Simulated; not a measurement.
# Ni3P (Nickelphosphide): relaxation and properties, part 3 of 3

The task, for Ni3P (Nickelphosphide): find the equilibrium cell and compute bands, density of states and charges.

DFT LDA, scalar-relativistic, plane waves, PAW. Earlier steps stand in the parts before.

### 5 Static run: bands, density of states and charges

The input, input.yaml:

```yaml
crystal:
  lattice:
    - [-4.3781663641, 4.3781663641, 2.1380239567]
    - [4.3781663641, -4.3781663641, 2.1380239567]
    - [4.3781663641, 4.3781663641, -2.1380239567]
  atoms:
    - { symbol: Ni, position: [0.3528728246, 0.3172531746, 0.1884471142] }
    - { symbol: Ni, position: [0.6827468254, 0.8711939395, 0.0356196499] }
    - { symbol: Ni, position: [0.1288060605, 0.1644257104, 0.8115528858] }
    - { symbol: Ni, position: [0.8355742896, 0.6471271754, 0.9643803501] }
    - { symbol: Ni, position: [0.0083375862, 0.3411598057, 0.3983271772] }
    - { symbol: Ni, position: [0.6588401943, 0.0571673715, 0.6671777805] }
    - { symbol: Ni, position: [0.9428326285, 0.610010409, 0.6016728228] }
    - { symbol: Ni, position: [0.389989591, 0.9916624138, 0.3328222195] }
    - { symbol: Ni, position: [0.9760636905, 0.9239815571, 0.3886602168] }
    - { symbol: Ni, position: [0.0760184429, 0.4646786597, 0.0520821334] }
    - { symbol: Ni, position: [0.5353213403, 0.5874034737, 0.6113397832] }
    - { symbol: Ni, position: [0.4125965263, 0.0239363095, 0.9479178666] }
    - { symbol: P, position: [0.5280103332, 0.7647789131, 0.3335874881] }
    - { symbol: P, position: [0.2352210869, 0.568808575, 0.7632314201] }
    - { symbol: P, position: [0.431191425, 0.1944228451, 0.6664125119] }
    - { symbol: P, position: [0.8055771549, 0.4719896668, 0.2367685799] }
basis:
  ecutwfc: 420
kpoints:
  mp_grid: { grid: [10, 10, 10] }
  band_path:
    path:
      - [[0.0, 0.0, 0.0], [-0.5, 0.5, 0.0], [-0.5, 0.5, 0.5], [0.0, 0.0, 0.0], [-0.30961844, -0.30961844, 0.30961844]]
      - [[-0.69038156, 0.30961844, 0.69038156], [-0.5, 0.5, 0.5]]
      - [[-0.5, 0.5, 0.0], [-0.75, 0.25, 0.25], [-0.5, 0.0, 0.5], [0.0, 0.0, 0.0]]
    npoints: 10
hamiltonian:
  xc: lda
scf:
  occupations: { method: gaussian, width: 0.1 }
  n_extra_bands: 40
output:
  forces: true
  stress: true
  eigenvalues: true
  populations: true
  dos: { projected: true, de: 0.02, nscf_kmesh: { grid: [15, 15, 15] } }
  bader: false
  write_density: true
  write_potential: true
  elf: true
  volumetric_format: npy
```

On the command line:

```console
$ dft run input.yaml --threads 8 --pin off --max-ram 22528MiB --backend cpu --events-out ev --progress --plain --runs-dir out
```

Log:

```text
Warning: RAYON_NUM_THREADS=8 ignored (pool sized by the plan → 8); use --threads N
scf.n_extra_bands = 40 over 118 filled bands (N_el = 236.0): the run solves 158 bands
Engine: dft, x86_64-unknown-linux-gnu
Pseudopotentials: kind: paw
Pseudopotential: Ni, paw, valence charge 18, recommended cutoff 420 eV (normal), Ni.paw
Pseudopotential: P, paw, valence charge 5, recommended cutoff 420 eV (normal), P.paw
Functional definition: SPW92
  exchange = slater_x
  correlation = pw_c
Crystal: 16 atoms, lattice volume = 163.929 Å³
Basis set: ecut = 420 eV, 3195 PW (Γ)
Bands: 158, of which v1, the nominal top of the filled ones, is band 118 counted from 1 (117 counted from 0)
Symmetry: 4 space group operations
Space group: I-4 (ITA 82), of the structure as read, at distance tolerance 5.5e-5 Å
k-points: 144 of 1000 (time reversal used)
Non-local potential: Ni, projectors of the file, l = 0: 3, l = 1: 2, l = 2: 3, l = 3: 1
Non-local potential: P, projectors of the file, l = 0: 2, l = 1: 2, l = 2: 2
PAW form: soft (Blöchl's): semilocal exchange-correlation on the pseudo side does not see the compensation charge
PAW frozen core: Ni, regenerated for the run's functional, and the local potential with it (the file was generated under x = pbe(κ = 0.804, μ = 0.2195149727645171), c = pbe(β = 0.06672455060314922))
PAW frozen core: P, regenerated for the run's functional, and the local potential with it (the file was generated under x = pbe(κ = 0.804, μ = 0.2195149727645171), c = pbe(β = 0.06672455060314922))
PAW one-centre angular grid: Ni, 590 points (default); XC on 64 Gauss nodes
PAW one-centre angular grid: P, 110 points (default); XC on 64 Gauss nodes
Initial density: superposition of atomic densities (neutral atoms: chi_scale 0, normalization atom), corrected by the library's trained network
Initial wavefunctions: pseudopotential atomic-orbital guess
Functional: x = slater, c = lda
SCF iter   1: F=—  HF=-72193.068856 eV  |F-HF|=—  |Δ(HF+E_count)|=         —  Δρ=2.17e-2  dr2=3.38e-1  ethr=1.77e-3  ⟨swp⟩=5.1  Hψ=84135  notcnv=0  defer=2938
preconditioner: auto → Kerker (q_TF=auto, 2.899 Å⁻¹)  [metal: Δε(μ)=0.002 eV  Ē_g=10.875 eV  σ=0.100 eV  W_gap=0.01  n_scr=56 (ndim 8)  ℏωp=34.3 eV  f_vac=0.000  D(μ)=8.20/eV (n_scr^D=74)]
SCF iter   2: F=—  HF=-72192.992041 eV  |F-HF|=—  |Δ(HF+E_count)|=   7.68e-2  Δρ=6.26e-3  dr2=3.32e-2  ethr=1.43e-4  ⟨swp⟩=3.0  Hψ=44292  notcnv=0  defer=4578
SCF iter   3: F=—  HF=-72192.986563 eV  |F-HF|=—  |Δ(HF+E_count)|=   5.48e-3  Δρ=1.99e-3  dr2=6.97e-3  ethr=1.41e-5  ⟨swp⟩=1.6  Hψ=20588  notcnv=0  defer=4578
SCF iter   4: F=—  HF=-72192.985036 eV  |F-HF|=—  |Δ(HF+E_count)|=   1.53e-3  Δρ=4.62e-4  dr2=8.11e-4  ethr=2.95e-6  ⟨swp⟩=2.4  Hψ=25661  notcnv=0  defer=4578
SCF iter   5: F=—  HF=-72192.984899 eV  |F-HF|=—  |Δ(HF+E_count)|=   1.37e-4  Δρ=1.35e-4  dr2=5.37e-5  ethr=3.43e-7  ⟨swp⟩=2.3  Hψ=26897  notcnv=0  defer=4578
SCF iter   6: F=—  HF=-72192.984938 eV  |F-HF|=—  |Δ(HF+E_count)|=   3.90e-5  Δρ=4.72e-5  dr2=5.15e-6  ethr=2.28e-8  ⟨swp⟩=2.0  Hψ=33630  notcnv=0  defer=4578
SCF iter   7: F=—  HF=-72192.984939 eV  |F-HF|=—  |Δ(HF+E_count)|=   2.63e-7  Δρ=2.41e-5  dr2=1.55e-6  ethr=2.18e-9  ⟨swp⟩=2.2  Hψ=28724  notcnv=0  defer=4578
SCF iter   8: F=—  HF=-72192.984938 eV  |F-HF|=—  |Δ(HF+E_count)|=   1.63e-7  Δρ=9.51e-6  dr2=1.42e-7  ethr=6.56e-10  ⟨swp⟩=2.4  Hψ=27842  notcnv=0  defer=4578
SCF iter   9: F=-72192.984938 eV  HF=-72192.984938 eV  |F-HF|=1.65e-8  |Δ(HF+E_count)|=   1.76e-8  Δρ=3.04e-6  dr2=1.70e-8  ethr=4.24e-11  ⟨swp⟩=14.5  Hψ=177406  notcnv=0
SCF 1 converged in 9 iterations: F = -72192.984938 eV  dr2 = 1.70e-8
NSCF: frozen V_eff on 83 k-points
NSCF: frozen V_eff on 456 k-points
SCF converged after 9 iterations
Free energy (F): -72192.984938 eV
Harris-Foulkes:  -72192.984938 eV  (|F-HF|=1.65e-8)
Internal energy: -72192.943888 eV  (E = F + TS)
E sigma→0 (E₀):  -72192.964413 eV
Entropy (-TS):   -0.041051 eV (-2.566 meV/atom)
Fermi energy:    18.698500 eV
--- Per-component energies (eV) ---
  E_band       = -3110.363511
  E_kinetic    = 3748.951622
  E_local      = -44152.235962  (includes V_loc(G=0)·N_el)
  E_nonlocal   = 7831.321713
  E_hartree    = 18722.176671
  E_xc         = -1284.026765
  E_vxc        = -1589.428915  (∫ρ·V_xc dr)
  E_paw        = -20947.079164  (= ΣΔE_a)
  E_vpaw       = -6393.323855  (= ΣTr[D̂ρ^β])
  E_aug_tail   = 0.005258  (compensation charges beyond the density's cutoff)
  E_ewald      = -36117.736113
  E_core_change = 5.678851  (= ΣΔE_core)
  E_smearing   = -0.041051  (= −TS)
  E_closure    = 0.000000  (closes the sum)
  Σ components = -72192.984938   (vs F -72192.984938, Δ=0.00e0)
--- Forces (eV/Å), atoms counted from 1 ---
  atom   1  Ni    -0.00011381     0.00255627     0.00094066
  atom   2  Ni     0.00255627     0.00011381    -0.00094066
  atom   3  Ni     0.00011381    -0.00255627     0.00094066
  atom   4  Ni    -0.00255627    -0.00011381    -0.00094066
  atom   5  Ni     0.00280248     0.00077497    -0.00034102
  atom   6  Ni     0.00077497    -0.00280248     0.00034102
  atom   7  Ni    -0.00280248    -0.00077497    -0.00034102
  atom   8  Ni    -0.00077497     0.00280248     0.00034102
  atom   9  Ni    -0.00043788     0.00109511    -0.00027877
  atom  10  Ni     0.00109511     0.00043788     0.00027877
  atom  11  Ni     0.00043788    -0.00109511    -0.00027877
  atom  12  Ni    -0.00109511    -0.00043788     0.00027877
  atom  13  P      0.00029377     0.00024103     0.00111316
  atom  14  P      0.00024103    -0.00029377    -0.00111316
  atom  15  P     -0.00029377    -0.00024103     0.00111316
  atom  16  P     -0.00024103     0.00029377    -0.00111316
  max |Σ_I F_I| component: 1.47e-16 eV/Å
--- Stress (GPa, compression-positive) ---
       -0.012222      -0.000000      -0.000000
        0.000000      -0.012222       0.000000
       -0.000000       0.000000      -0.016748
  P = ⅓ Tr σ = -0.0137 GPa (-0.137 kbar)
--- Band table (eV; the first three rows and the last of 144) ---
  k-point 0: bands = ["-84.1272", "-84.1181", "-84.1140", "-84.1140", "-83.8921", "-83.8921", "-83.8864", "-83.8864", "-83.6619", "-83.6550", "-83.6479", "-83.6479", "-45.1354", "-45.0938", "-45.0938", "-45.0703", "-44.9865", "-44.9818", "-44.9818", "-44.9505", "-44.9351", "-44.9210", "-44.9210", "-44.9094", "-44.9073", "-44.9060", "-44.8406", "-44.8406", "-44.7456", "-44.7456", "-44.7447", "-44.7446", "-44.6919", "-44.6919", "-44.6904", "-44.6740", "-44.5768", "-44.5524", "-44.5524", "-44.5436", "-44.4959", "-44.4861", "-44.4861", "-44.4798", "-44.3430", "-44.3225", "-44.2466", "-44.2466", "4.1478", "6.0700", "6.0700", "6.7425", "10.2773", "10.6335", "11.7374", "11.7374", "12.6122", "12.6122", "12.8149", "13.2813", "13.3002", "13.3002", "13.3115", "13.5139", "14.1889", "14.5647", "14.6215", "14.7579", "14.7579", "14.7683", "14.9548", "15.0010", "15.0010", "15.1770", "15.1770", "15.3143", "15.5173", "15.5343", "15.5395", "15.5535", "15.5535", "15.8162", "15.9522", "15.9550", "16.0916", "16.0916", "16.2042", "16.2042", "16.3218", "16.4569", "16.5379", "16.7025", "16.7182", "16.7182", "16.8149", "16.9441", "17.0254", "17.0254", "17.0482", "17.2266", "17.2266", "17.2668", "17.2810", "17.4784", "17.5249", "17.5249", "17.6321", "17.6546", "17.7529", "17.7529", "17.8980", "18.0773", "18.1253", "18.1253", "18.2074", "18.7218", "18.7774", "18.7774", "19.2308", "19.2308", "19.5519", "19.6473", "19.7025", "19.7025", "20.3378", "22.2668", "22.3821", "22.3821", "23.1128", "23.5337", "24.5076", "25.0035", "25.1139", "25.1139", "25.3107", "25.6424", "25.6424", "25.9948", "26.2731", "26.2731", "26.7126", "26.7126", "26.7414", "26.7750", "27.1044", "27.3725", "28.1581", "28.1934", "28.1934", "28.6778", "29.4754", "30.0505", "30.0505", "31.5369", "31.8477", "32.6207", "32.8767", "32.8767"]
[... 3 lines left out ...]
--- Löwdin populations: 16 sites ---
  site symbol       q [e]
     0     Ni     17.7074
     1     Ni     17.7074
     2     Ni     17.7074
     3     Ni     17.7074
     4     Ni     17.6163
     5     Ni     17.6163
     6     Ni     17.6163
     7     Ni     17.6163
     8     Ni     17.6690
     9     Ni     17.6690
    10     Ni     17.6690
    11     Ni     17.6690
    12      P      5.2122
    13      P      5.2122
    14      P      5.2122
    15      P      5.2122
  spilling = 0.013475 (of n_electrons = 236.000000)
```

Wall time 20 min (8 threads of AMD EPYC (Zen 3), shared host); peak memory 6.8 GiB.

By site:

```csv
atom,Löwdin electrons
Ni1,17.71
Ni2,17.71
Ni3,17.71
Ni4,17.71
Ni5,17.62
Ni6,17.62
Ni7,17.62
Ni8,17.62
Ni9,17.67
Ni10,17.67
Ni11,17.67
Ni12,17.67
P13,5.21
P14,5.21
P15,5.21
P16,5.21
```

The Löwdin counts miss 3.18 of the 236 electrons, which the atomic orbitals do not span, so they are no charges.

bands.tsv at the labelled points (eV, zero at the Fermi level; the bands nearest the Fermi level):

```
point  band 114  band 115  band 116  band 117  band 118  band 119  band 120  band 121
    Γ     -0.57     -0.49      0.02      0.08      0.08      0.53      0.53      0.85
    X     -0.51     -0.46     -0.30     -0.25      0.24      0.46      0.87      0.89
    M     -0.59     -0.46      0.04      0.36      0.36      0.48      0.77      0.77
    Γ     -0.57     -0.49      0.02      0.08      0.08      0.53      0.53      0.85
    Z     -0.70     -0.58     -0.36     -0.36     -0.17      0.15      0.15      0.51
   Z0     -0.70     -0.58     -0.36     -0.36     -0.17      0.15      0.15      0.51
    M     -0.59     -0.46      0.04      0.36      0.36      0.48      0.77      0.77
    X     -0.51     -0.46     -0.30     -0.25      0.24      0.46      0.87      0.89
    P     -0.64     -0.64     -0.60     -0.41     -0.39     -0.31     -0.28      0.54
    N     -0.58     -0.55     -0.53     -0.45     -0.39     -0.36      0.12      0.51
    Γ     -0.57     -0.49      0.02      0.08      0.08      0.53      0.53      0.85
```

States per cell in windows of 1 eV, from dos.tsv and pdos.tsv (zero at the Fermi level):

```
from  to  total  Ni 4s  Ni 3d  P 3p
  -8  -7   5.71   1.33   1.16  2.93
  -7  -6   6.52   0.91   2.14  3.22
  -6  -5   9.89   0.45   4.47  4.77
  -5  -4   5.56   0.71   4.32  0.30
  -4  -3  26.52   1.29  23.15  0.76
  -3  -2  24.98   0.51  23.26  0.36
  -2  -1  30.79   0.25  29.55  0.41
  -1   0  20.19   0.32  18.55  0.76
   0   1   6.39   0.32   4.15  1.38
   1   2   5.63   0.37   2.83  1.85
   2   3   4.04   0.75   1.39  1.12
   3   4   3.67   1.16   0.83  0.70
   4   5   4.71   1.89   0.68  0.56
   5   6   5.88   2.07   0.59  0.57
```

Below -8 eV lie 106 or so more states.

The maps below are laid out on this run's own conventional cell (a, b, c = 8.756, 8.756, 4.276 Å).

Density in a lattice plane of the grid's cell (edges 8.76 and 8.76 Å, at 0.020 of the third edge), which holds Ni and P.

Values in e/Å³, 12 rows by 12 columns:
```
 0.25  0.30  0.22  0.30  7.12  3.57  0.43  0.52  0.42  0.26  0.41  0.47
 0.21  0.33  0.39  0.24  0.27  0.40  0.69  0.61  0.39  0.29  0.31  0.24
 0.33  0.29  0.46  0.29  0.26  0.38  0.65  0.57  0.50  0.29  0.22  0.29
11.55  0.42  0.43  0.49  0.36  0.38  0.45  0.47  0.42  0.39  0.29  5.82
 5.39  0.51  0.59  0.51  0.51  0.37  0.24  0.26  0.33  0.43  0.42  3.00
 0.35  0.42  0.68  0.63  0.43  0.22  0.19  0.22  0.43  0.63  0.68  0.42
 5.47  3.00  0.42  0.44  0.34  0.26  0.24  0.37  0.51  0.51  0.59  0.51
11.50  5.80  0.29  0.39  0.42  0.47  0.45  0.38  0.36  0.49  0.43  0.42
 0.33  0.29  0.22  0.29  0.50  0.57  0.65  0.38  0.26  0.29  0.46  0.29
 0.21  0.24  0.31  0.29  0.39  0.61  0.69  0.40  0.27  0.24  0.39  0.33
 0.25  0.47  0.41  0.26  0.42  0.52  0.43  3.56  7.13  0.30  0.22  0.30
 0.23  0.28  0.23  0.35 14.40  6.57  0.37  6.65 14.37  0.35  0.23  0.28
```
Columns run along the first of these edges and rows up along the second, over one cell in 12 and 12 even steps from the bottom left corner. Atoms in the plane (fractional): Ni at (0.37, 0.97), Ni at (0.63, 0.03), P at (0.79, 0.45), P at (0.21, 0.55).

ELF in the same plane.

Ten even steps from ' ' (0.01) to '@' (0.70):
```
------------::--##%%++::----::----::----::::::::
------------::::--==----##%%##++----------::::::
----------------::::==%%@@##%%@@**--::------::--
--------::::--------**@@--  ..%%%%==::::--------
::----::::::--::::--**@@**..==@@##==--------::::
--::------==++------==##@@@@@@%%==::::----::--==
**----**%%@@@@##==--::--++****==--::::----::++##
++--==@@##--**@@##--::::::--::::----==++==::==**
::::**@@::    %%%%--::::----::::==%%@@@@@@++----
----**@@##::++@@##--------------##@@++::##@@**--
::----++@@@@@@%%==::::----::::--%%%%    ::@@**::
++**==::==++==----::::--::::::--##@@**--##@@==--
**##++::----::::--==****++--::--==##@@@@%%**----
--==--::----::::==%%@@@@@@##==------++==------::
::::::--------==##@@==  **@@**--::::--::::::----
----------::::==%%%%..  --@@**--------::::::----
----::------::--**@@%%##@@%%==::::--------------
--::::::----------++##%%##----==--::::----------
--::::::::----::----::----::++%%##--::----------
==----::::--::--**##==::--::==##**--::--::::----
```
Columns run along the first of these edges and rows up along the second, over one cell in 24 and 20 even steps from the bottom left corner. Atoms in the plane (fractional): Ni at (0.37, 0.97), Ni at (0.63, 0.03), P at (0.79, 0.45), P at (0.21, 0.55).

Both are smooth fields of the valence electrons: close to the nuclei they are not physical.

Outside the cores ELF peaks at 0.75 on the P–Ni line, 0.8 Å from P; 0.74 beside P, off the lines to its neighbours, 0.8 Å from P; 0.73 in the shell around P, 0.8 Å from P.

### 6 What came out

The summary covers parts 1 to 3. Changes of volume or cell count from the first structure of part 1.

| quantity | value |
| --- | --- |
| relaxed cell (conventional) | a = 8.756 Å, b = 8.756 Å, c = 4.276 Å, α = 90.00°, β = 90.00°, γ = 90.00° |
| space group (0.01 Å) | I-4 (No. 82) |
| volume | 10.25 Å³/atom |
| formation energy (elements from runs with the same settings, not shown) | -0.54 eV/atom |
| gap | none (metal) |
| states at the Fermi level | 7.90 per eV per cell |

The cell shrank by 6.7 % in volume on relaxing. Bands cross the Fermi level: a metal at this level of theory. Of the projected weight within 0.25 eV of the Fermi level, the largest part is Ni 3d (79 %). The final runs have no spin polarisation, so a magnetic state may lie lower.
